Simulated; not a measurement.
# CH3ClMoOS2: a spread of methods and bases

How do the results and run time of CH3ClMoOS2 respond when the settings are drawn wide?

Program: an electronic-structure code, Gaussian basis. Level of theory: the settings change from run to run. These are calculated values, not measurements.

1 further run of the same task is left out (for a known fault of the program). Runs told in other sessions of the task aren't counted.

## 1. The relaxed structure

The structure was relaxed beforehand with PBE0-D4 in a triple-zeta def2 set. Mo takes a core potential in def2 sets; no spin-orbit term is included.

SMILES `C[O][Mo](=[S])(=[S])[Cl]`, 9 atoms, charge 0, spin multiplicity 1.

Atoms are counted from 1 here; the program's logs count them from 0.

Bond lengths: C1–O2 1.406 Å, C1–H7 1.093 Å, C1–H8 1.093 Å, C1–H9 1.092 Å, O2–Mo3 1.822 Å, Mo3–S4 2.098 Å, Mo3–S5 2.094 Å, Mo3–Cl6 2.247 Å. Angles: O2–C1–H7 110.6°, O2–C1–H8 108.9°, O2–C1–H9 108.4°, H7–C1–H8 109.9°, H7–C1–H9 109.7°, H8–C1–H9 109.3°, C1–O2–Mo3 140.4°, O2–Mo3–S4 109.4°, O2–Mo3–S5 108.1°, O2–Mo3–Cl6 111.1°, S4–Mo3–S5 108.7°, S4–Mo3–Cl6 109.8°, S5–Mo3–Cl6 109.6°.

## 2. r2SCAN/def2-SVP

File in.yaml:

```yaml
crystal:
  periodic: [false, false, false]
  atoms:
    - {symbol: C, position_ang: [0.988648, -0.538338, 1.155678]}
    - {symbol: O, position_ang: [-0.243982, -0.371849, 0.499944]}
    - {symbol: Mo, position_ang: [-0.950154, 0.418859, -0.982149]}
    - {symbol: S, position_ang: [-1.880471, -1.036160, -2.173726]}
    - {symbol: S, position_ang: [0.619226, 1.275617, -2.072642]}
    - {symbol: Cl, position_ang: [-2.435309, 2.009369, -0.422341]}
    - {symbol: H, position_ang: [1.754603, 0.094635, 0.699886]}
    - {symbol: H, position_ang: [1.286420, -1.587530, 1.089952]}
    - {symbol: H, position_ang: [0.861008, -0.264605, 2.205388]}
basis:
  gaussian: {orbitals: def2-SVP}
hamiltonian: {xc: {name: r2SCAN}}
output: {forces: true}
```

Command:

```bash
$ dft run in.yaml --threads 4 --pin off --events-out ev --progress --plain --max-ram 11315MiB
```

The log of the run (excerpt; [...] marks lines left out):

```text
Functional definition: r2SCAN
  name "r2SCAN"
  cite "Furness, Kaplan, Ning, Perdew & Sun, J. Phys. Chem. Lett. 11, 8208 (2020) doi:10.1021/acs.jpclett.0c02405"
  cite "Furness, Kaplan, Ning, Perdew & Sun, J. Phys. Chem. Lett. 11, 9248 (2020) doi:10.1021/acs.jpclett.0c03077"
  parent r2scan
[...]
1383 factors; their error is unknown
[...]
mean field -39171.49493896 eV, -1439.5258876140 hartree, gradient 1.6e-5 eV, S^2 0.000000; 0 other end points of the search recorded, 0 dependent functions left out
[...]
reference -39171.49496044 eV, -1439.5258884033 hartree; 40, 40 occupied and 88, 88 virtual orbitals, 1383 factors
Total energy: -39171.49496044 eV, -1439.5258884033 hartree
Atom 0 at     0.988648    -0.538338     1.155678 Å, force    -0.141500    -0.028113    -0.028829 eV/Å
Atom 1 at    -0.243982    -0.371849     0.499944 Å, force     0.072094    -0.094291     0.187579 eV/Å
Atom 2 at    -0.950154     0.418859    -0.982149 Å, force    -0.220355     0.095149     0.243260 eV/Å
Atom 3 at    -1.880471    -1.036160    -2.173726 Å, force    -0.298979    -0.487764    -0.376306 eV/Å
Atom 4 at     0.619226     1.275617    -2.072642 Å, force     0.543958     0.269265    -0.328359 eV/Å
Atom 5 at    -2.435309     2.009369    -0.422341 Å, force    -0.274969     0.293930     0.116603 eV/Å
Atom 6 at     1.754603     0.094635     0.699886 Å, force     0.235069     0.187532    -0.127330 eV/Å
Atom 7 at     1.286420    -1.587530     1.089952 Å, force     0.103330    -0.300151     0.005183 eV/Å
Atom 8 at     0.861008    -0.264605     2.205388 Å, force    -0.018647     0.064443     0.308199 eV/Å
Dipole moment:     0.475134    -0.152425     0.560636 e Å
```

Run time: 1.4 s. Hardware: 4 threads of AMD EPYC 9R45, shared host.

Largest force 0.690 eV/Å, dipole 3.60 D.

## 3. B97/def2-TZVP

This run has a point charge of 2.00 e beside it, relativity set to none.

Changes to in.yaml since step 2:

```diff
@@ -13,4 +13,4 @@
 basis:
-  gaussian: {orbitals: def2-SVP}
-hamiltonian: {xc: {name: r2SCAN}}
+  gaussian: {orbitals: def2-TZVP, point_charges: [{charge: 2.00, position_ang: [6.596, 0.367, 0.559]}]}
+hamiltonian: {xc: {name: B97}, pseudopotentials: {relativity: none}}
 output: {forces: true}
```

Launched as before.

The log of the run (excerpt; [...] marks lines left out):

```text
Functional definition: B97
  name "B97"
  cite "Becke, J. Chem. Phys. 107, 8554 (1997) doi:10.1063/1.475007"
[...]
      + integral(e_c_pw_opposite_spin*poly(b97_u_opposite, cos0, cos1, cos2))
1639 factors; their error is unknown
[...]
mean field -39184.03174644 eV, -1439.9866067910 hartree, gradient 1.5e-5 eV, S^2 0.000000; 0 other end points of the search recorded, 0 dependent functions left out
[...]
reference -39184.03178091 eV, -1439.9866080579 hartree; 40, 40 occupied and 191, 191 virtual orbitals, 1639 factors
Total energy: -39184.03178091 eV, -1439.9866080579 hartree
Atom 0 at     0.988648    -0.538338     1.155678 Å, force    -0.430415    -0.122456     0.057140 eV/Å
Atom 1 at    -0.243982    -0.371849     0.499944 Å, force     0.591807    -0.365899     0.722705 eV/Å
Atom 2 at    -0.950154     0.418859    -0.982149 Å, force    -1.058287     0.200253    -0.157014 eV/Å
Atom 3 at    -1.880471    -1.036160    -2.173726 Å, force    -0.072767    -0.146581    -0.114295 eV/Å
Atom 4 at     0.619226     1.275617    -2.072642 Å, force     0.808271     0.346052    -0.442386 eV/Å
Atom 5 at    -2.435309     2.009369    -0.422341 Å, force    -0.005438     0.000387     0.001491 eV/Å
Atom 6 at     1.754603     0.094635     0.699886 Å, force     0.137501     0.171462    -0.118069 eV/Å
Atom 7 at     1.286420    -1.587530     1.089952 Å, force     0.030435    -0.120688     0.021988 eV/Å
Atom 8 at     0.861008    -0.264605     2.205388 Å, force     0.019163     0.007600     0.085795 eV/Å
Dipole moment:    -0.184471    -0.209143     0.371051 e Å
```

Wall time 3.8 s (4 threads of AMD EPYC 9R45, shared host); peak memory 0.92 GiB.

Largest force 1.088 eV/Å, dipole 2.23 D.

## 4. B2PLYP/cc-pVTZ-DK

Changes to in.yaml since step 3:

```diff
@@ -13,4 +13,4 @@
 basis:
-  gaussian: {orbitals: def2-TZVP, point_charges: [{charge: 2.00, position_ang: [6.596, 0.367, 0.559]}]}
-hamiltonian: {xc: {name: B97}, pseudopotentials: {relativity: none}}
+  gaussian: {orbitals: cc-pVTZ-DK}
+hamiltonian: {xc: {name: B2PLYP}}
 output: {forces: true}
```

The command is unchanged.

The log of the run (excerpt; [...] marks lines left out):

```text
Functional definition: B2PLYP
  name "B2PLYP"
  cite "Grimme, J. Chem. Phys. 124, 034108 (2006) doi:10.1063/1.2148954"
  cite "Becke, Phys. Rev. A 38, 3098 (1988) doi:10.1103/PhysRevA.38.3098"
  cite "Lee, Yang & Parr, Phys. Rev. B 37, 785 (1988) doi:10.1103/PhysRevB.37.785"
[...]
1748 factors; integrals over basis functions are off by at most 1.1e-3 eV
[...]
mean field -147557.77695266 eV, -5422.6482847569 hartree, gradient 7.1e-6 eV, S^2 0.000000; 0 other end points of the search recorded, 0 dependent functions left out
31 core orbitals not correlated: weight in the atoms' cores, before any rotation towards them, 1.000 or more for the frozen orbitals, at most 0.000 for the correlated occupied ones
reference -147557.77714848 eV, -5422.6482919528 hartree; 23, 23 occupied and 227, 227 virtual orbitals, 1748 factors
second order -54.33207729 eV of doubles, -0.00000000 eV of singles
[...]
Total energy: -147572.44680934 eV, -5423.1873920463 hartree
Relativity: scalar
Atom 0 at     0.988648    -0.538338     1.155678 Å, force     0.449615    -0.106600     0.299299 eV/Å
Atom 1 at    -0.243982    -0.371849     0.499944 Å, force     0.074087    -0.367957     0.540016 eV/Å
Atom 2 at    -0.950154     0.418859    -0.982149 Å, force    -0.456356     0.373131     0.512810 eV/Å
Atom 3 at    -1.880471    -1.036160    -2.173726 Å, force    -0.540617    -0.886147    -0.754045 eV/Å
Atom 4 at     0.619226     1.275617    -2.072642 Å, force     0.974119     0.497798    -0.693564 eV/Å
Atom 5 at    -2.435309     2.009369    -0.422341 Å, force    -0.438606     0.469473     0.139032 eV/Å
Atom 6 at     1.754603     0.094635     0.699886 Å, force    -0.073738    -0.060865     0.046135 eV/Å
Atom 7 at     1.286420    -1.587530     1.089952 Å, force    -0.015517     0.110391     0.015927 eV/Å
Atom 8 at     0.861008    -0.264605     2.205388 Å, force     0.027012    -0.029225    -0.105611 eV/Å
Dipole moment:     0.483591    -0.191104     0.441833 e Å
```

It took 15 s on 4 threads of AMD EPYC 9R45, shared host; peak memory 1.3 GiB.

Largest force 1.295 eV/Å, dipole 3.28 D.

## 5. B3LYP/STO-3G

Options: high accuracy.

Changes to in.yaml since step 4:

```diff
@@ -13,4 +13,4 @@
 basis:
-  gaussian: {orbitals: cc-pVTZ-DK}
-hamiltonian: {xc: {name: B2PLYP}}
-output: {forces: true}
+  gaussian: {orbitals: STO-3G}
+hamiltonian: {xc: {name: B3LYP}}
+accuracy: high
```

Launched as before.

The log of the run (excerpt; [...] marks lines left out):

```text
Functional definition: B3LYP
  name "B3LYP"
  cite "Stephens, Devlin, Chabalowski & Frisch, J. Phys. Chem. 98, 11623 (1994) doi:10.1021/j100096a001"
  cite "Becke, Phys. Rev. A 38, 3098 (1988) doi:10.1103/PhysRevA.38.3098"
  cite "Lee, Yang & Parr, Phys. Rev. B 37, 785 (1988) doi:10.1103/PhysRevB.37.785"
  cite "Vosko, Wilk & Nusair, Can. J. Phys. 58, 1200 (1980) doi:10.1139/p80-159"
[...]
1441 factors; integrals over basis functions are off by at most 2.5e-8 eV
[...]
mean field -144068.36943024 eV, -5294.4149235132 hartree, gradient 9.8e-8 eV, S^2 0.000000; 0 other end points of the search recorded, 0 dependent functions left out
reference -144068.36946993 eV, -5294.4149249719 hartree; 54, 54 occupied and 13, 13 virtual orbitals, 1441 factors
Total energy: -144068.36946993 eV, -5294.4149249719 hartree
```

Run time: 1.1 s. Hardware: 4 threads of AMD EPYC 9R45, shared host.

## 6. B3LYP5/def2-TZVPP

Set apart from the defaults: multiplicity 3, high accuracy.

Changes to in.yaml since step 5:

```diff
@@ -13,4 +13,5 @@
 basis:
-  gaussian: {orbitals: STO-3G}
-hamiltonian: {xc: {name: B3LYP}}
+  gaussian: {orbitals: def2-TZVPP}
+magnetization: {spin_polarized: true, initial_magnetization: 2}
+hamiltonian: {xc: {name: B3LYP5}}
 accuracy: high
```

Launched as before.

The log of the run (excerpt; [...] marks lines left out):

```text
Functional definition: B3LYP5
  name "B3LYP5"
  cite "Stephens, Devlin, Chabalowski & Frisch, J. Phys. Chem. 98, 11623 (1994) doi:10.1021/j100096a001"
  cite "Becke, Phys. Rev. A 38, 3098 (1988) doi:10.1103/PhysRevA.38.3098"
  cite "Lee, Yang & Parr, Phys. Rev. B 37, 785 (1988) doi:10.1103/PhysRevB.37.785"
  cite "Vosko, Wilk & Nusair, Can. J. Phys. 58, 1200 (1980) doi:10.1139/p80-159"
[...]
4834 factors; integrals over basis functions are off by at most 4.4e-8 eV
[...]
mean field -39181.47961280 eV, -1439.8928176095 hartree, gradient 9.9e-8 eV, S^2 2.015163; 7 other end points of the search recorded, 0 dependent functions left out
reference -39181.47966009 eV, -1439.8928193474 hartree; 41, 39 occupied and 245, 247 virtual orbitals, 4834 factors
Total energy: -39181.47966009 eV, -1439.8928193474 hartree
```

Run time: 46 s. Hardware: 4 threads of AMD EPYC 9R45, shared host; peak memory 3.1 GiB.

⟨S²⟩ 2.015.

## 7. B97M-V/def2-mTZVP

This run has atoms shaken by 0.15 Å, a grid of angular degree 47.

File in.yaml:

```yaml
crystal:
  periodic: [false, false, false]
  atoms:
    - {symbol: C, position_ang: [1.113089, -0.757867, 1.000068]}
    - {symbol: O, position_ang: [-0.544047, -0.312567, 0.485732]}
    - {symbol: Mo, position_ang: [-1.005374, 0.340372, -0.777750]}
    - {symbol: S, position_ang: [-1.947362, -1.142032, -2.089593]}
    - {symbol: S, position_ang: [0.597041, 1.331461, -2.048684]}
    - {symbol: Cl, position_ang: [-2.380263, 2.098071, -0.471760]}
    - {symbol: H, position_ang: [1.862160, 0.092115, 0.881965]}
    - {symbol: H, position_ang: [1.262929, -1.469364, 1.171085]}
    - {symbol: H, position_ang: [1.091337, -0.029501, 2.209203]}
basis:
  gaussian: {orbitals: def2-mTZVP, final_grid: {core_spheres: 20, valence_spheres: 16, degree: 47}}
hamiltonian: {xc: {name: B97M-V}}
output: {forces: true}
```

Launched as before.

The log of the run (excerpt; [...] marks lines left out):

```text
Functional definition: B97M-V
  name "B97M-V"
  cite "Mardirossian & Head-Gordon, J. Chem. Phys. 142, 074111 (2015) doi:10.1063/1.4907719"
  cite "Becke, J. Chem. Phys. 107, 8554 (1997) doi:10.1063/1.475007"
  cite "Vydrov & Van Voorhis, J. Chem. Phys. 133, 244103 (2010) doi:10.1063/1.3521275"
  # Of w^i u^j: cxij and so on, Table III.
[...]
  gx(w, u) = cx00 + cx01*u + cx02*u^2 + (cx10 + cx11*u)*w
  gss(w, u) = css00 + css02*u^2 + css10*w + (css32*w^3 + css42*w^4)*u^2
  gos(w, u) = cos00 + cos01*u + cos03*u^3 + cos10*w + cos32*w^3*u^2
[...]
      + integral(e_c_pw_mod_opposite_spin*gos(b97_w_opposite, b97_u_opposite)) + vv10(b, c)
1444 factors; their error is unknown
[...]
mean field -39168.96254063 eV, -1439.4328236918 hartree, gradient 4.1e-5 eV, S^2 0.000000; 1 other end points of the search recorded, 0 dependent functions left out
[...]
Total energy: -39168.96262983 eV, -1439.4328269700 hartree
Atom 0 at     1.113089    -0.757867     1.000068 Å, force    -6.651298    39.337905    -2.267958 eV/Å
Atom 1 at    -0.544047    -0.312567     0.485732 Å, force    10.314782   -11.005062    19.649990 eV/Å
Atom 2 at    -1.005374     0.340372    -0.777750 Å, force    -6.017824    10.477504   -22.298520 eV/Å
Atom 3 at    -1.947362    -1.142032    -2.089593 Å, force     0.226141     0.333825     0.816949 eV/Å
Atom 4 at     0.597041     1.331461    -2.048684 Å, force    -0.995071    -1.100290     1.457374 eV/Å
Atom 5 at    -2.380263     2.098071    -0.471760 Å, force    -0.697993     0.391661     0.539523 eV/Å
Atom 6 at     1.862160     0.092115     0.881965 Å, force    -1.230909    -1.664432    -2.353938 eV/Å
Atom 7 at     1.262929    -1.469364     1.171085 Å, force     5.899778   -33.848582     7.031344 eV/Å
Atom 8 at     1.091337    -0.029501     2.209203 Å, force    -0.847606    -2.922529    -2.574763 eV/Å
Dipole moment:     0.831780    -0.369774     1.178852 e Å
```

Run time: 3.7 s. Hardware: 4 threads of AMD EPYC 9R45, shared host.

Largest force 39.961 eV/Å, dipole 7.15 D.

## 8. r2SCAN0/def2-mTZVPP

Set apart from the defaults: the search for lower states set to off.

File in.yaml:

```yaml
crystal:
  periodic: [false, false, false]
  atoms:
    - {symbol: C, position_ang: [0.988648, -0.538338, 1.155678]}
    - {symbol: O, position_ang: [-0.243982, -0.371849, 0.499944]}
    - {symbol: Mo, position_ang: [-0.950154, 0.418859, -0.982149]}
    - {symbol: S, position_ang: [-1.880471, -1.036160, -2.173726]}
    - {symbol: S, position_ang: [0.619226, 1.275617, -2.072642]}
    - {symbol: Cl, position_ang: [-2.435309, 2.009369, -0.422341]}
    - {symbol: H, position_ang: [1.754603, 0.094635, 0.699886]}
    - {symbol: H, position_ang: [1.286420, -1.587530, 1.089952]}
    - {symbol: H, position_ang: [0.861008, -0.264605, 2.205388]}
basis:
  gaussian: {orbitals: def2-mTZVPP}
hamiltonian: {xc: {name: r2SCAN0}}
scf: {lower_state_search: off}
```

The command is unchanged.

The log of the run (excerpt; [...] marks lines left out):

```text
Functional definition: r2SCAN0
  name "r2SCAN0"
  cite "Bursch, Neugebauer, Ehlert & Grimme, J. Chem. Phys. 156, 134105 (2022) doi:10.1063/5.0086040"
  cite "Furness, Kaplan, Ning, Perdew & Sun, J. Phys. Chem. Lett. 11, 8208 (2020) doi:10.1021/acs.jpclett.0c02405"
  cite "Furness, Kaplan, Ning, Perdew & Sun, J. Phys. Chem. Lett. 11, 9248 (2020) doi:10.1021/acs.jpclett.0c03077"
  parent r2scan
[...]
1666 factors; their error is unknown
[...]
mean field -39183.33536555 eV, -1439.9610152652 hartree, gradient 9.1e-6 eV, S^2 0.000000; 0 other end points of the search recorded, 0 dependent functions left out
reference -39183.33537738 eV, -1439.9610156999 hartree; 40, 40 occupied and 132, 132 virtual orbitals, 1666 factors
Total energy: -39183.33537738 eV, -1439.9610156999 hartree
Checks for a lower state left out: stability, starts, cluster_reference, orbital_swaps, neighbouring_geometries, increment
```

It took 1.2 s on 4 threads of AMD EPYC 9R45, shared host.

## 9. RPA/def2-TZVPD

Options: charge +1, multiplicity 2, a point charge of 0.50 e beside it, correlated electrons set to outside_noble_gas.

Changes to in.yaml since step 8:

```diff
@@ -13,4 +13,6 @@
 basis:
-  gaussian: {orbitals: def2-mTZVPP}
-hamiltonian: {xc: {name: r2SCAN0}}
-scf: {lower_state_search: off}
+  gaussian: {orbitals: def2-TZVPD, point_charges: [{charge: 0.50, position_ang: [5.961, -0.583, -0.357]}]}
+total_charge: 1
+magnetization: {spin_polarized: true, initial_magnetization: 1}
+hamiltonian: {xc: {name: PBE}}
+correlation: {method: rpa, electrons: outside_noble_gas}
```

Launched as before.

The log of the run (excerpt; [...] marks lines left out):

```text
Functional definition: PBE
  name "PBE"
  cite "Perdew, Burke & Ernzerhof, Phys. Rev. Lett. 77, 3865 (1996) doi:10.1103/PhysRevLett.77.3865"
  parent pbe
[...]
1885 factors; integrals over basis functions are off by at most 8.3e-4 eV
[...]
mean field -39163.34076614 eV, -1439.2262272900 hartree, gradient 5.6e-6 eV, S^2 0.766619; 8 other end points of the search recorded, 0 dependent functions left out
21 core orbitals not correlated: weight in the atoms' cores, before any rotation towards them, 0.995 or more for the frozen orbitals, at most 0.003 for the correlated occupied ones
reference -39083.40607545 eV, -1436.2886815886 hartree; 19, 18 occupied and 242, 243 virtual orbitals, 1885 factors
Total energy: -39134.25315233 eV, -1438.1572771986 hartree
```

Run time: 14 s. Hardware: 4 threads of AMD EPYC 9R45, shared host; peak memory 1.3 GiB.

⟨S²⟩ 0.767.

## 10. All runs side by side

| level | charge | multiplicity | geometry | functions | energy (eV) | time |
| --- | --- | --- | --- | --- | --- | --- |
| r2SCAN/def2-SVP | 0 | 1 | relaxed | 128 | -39171.495 | 1.4 s |
| B97/def2-TZVP | 0 | 1 | relaxed, point charge | 231 | -39184.032 | 3.8 s |
| B2PLYP/cc-pVTZ-DK | 0 | 1 | relaxed | 281 | -147572.447 | 15 s |
| B3LYP/STO-3G | 0 | 1 | relaxed | 67 | -144068.369 | 1.1 s |
| B3LYP5/def2-TZVPP | 0 | 3 | relaxed | 286 | -39181.480 | 46 s |
| B97M-V/def2-mTZVP | 0 | 1 | shaken | 151 | -39168.963 | 3.7 s |
| r2SCAN0/def2-mTZVPP | 0 | 1 | relaxed | 172 | -39183.335 | 1.2 s |
| RPA/def2-TZVPD | 1 | 2 | relaxed, point charge | 282 | -39134.253 | 14 s |

## 11. What came out

| quantity | value |
| --- | --- |
| runs | 8 |
| quickest | B3LYP/STO-3G, 1.1 s |
| slowest | B3LYP5/def2-TZVPP, 46 s |
| spread of total energies, same state and geometry | 108401.0 eV |
| dipole, same state and geometry | 3.28 to 3.60 D |

Run time spans a factor of 41, from B3LYP/STO-3G to B3LYP5/def2-TZVPP. The jobs differ in tasks and options as well as level. Total energies at one charge and spin differ by 108401 eV between levels, so only differences within one level mean anything. Some of these runs are scalar-relativistic and others not, which shifts the totals of all-electron atoms past neon by several eV an atom and more; core potentials, where a basis has them, take the core out of the total altogether. At the PBE0-D4/def2-TZVP geometry and in the same state, the sound runs without point charges leave forces up to 1.30 eV/Å (B2PLYP/cc-pVTZ-DK), against 40.0 eV/Å where the atoms were moved.
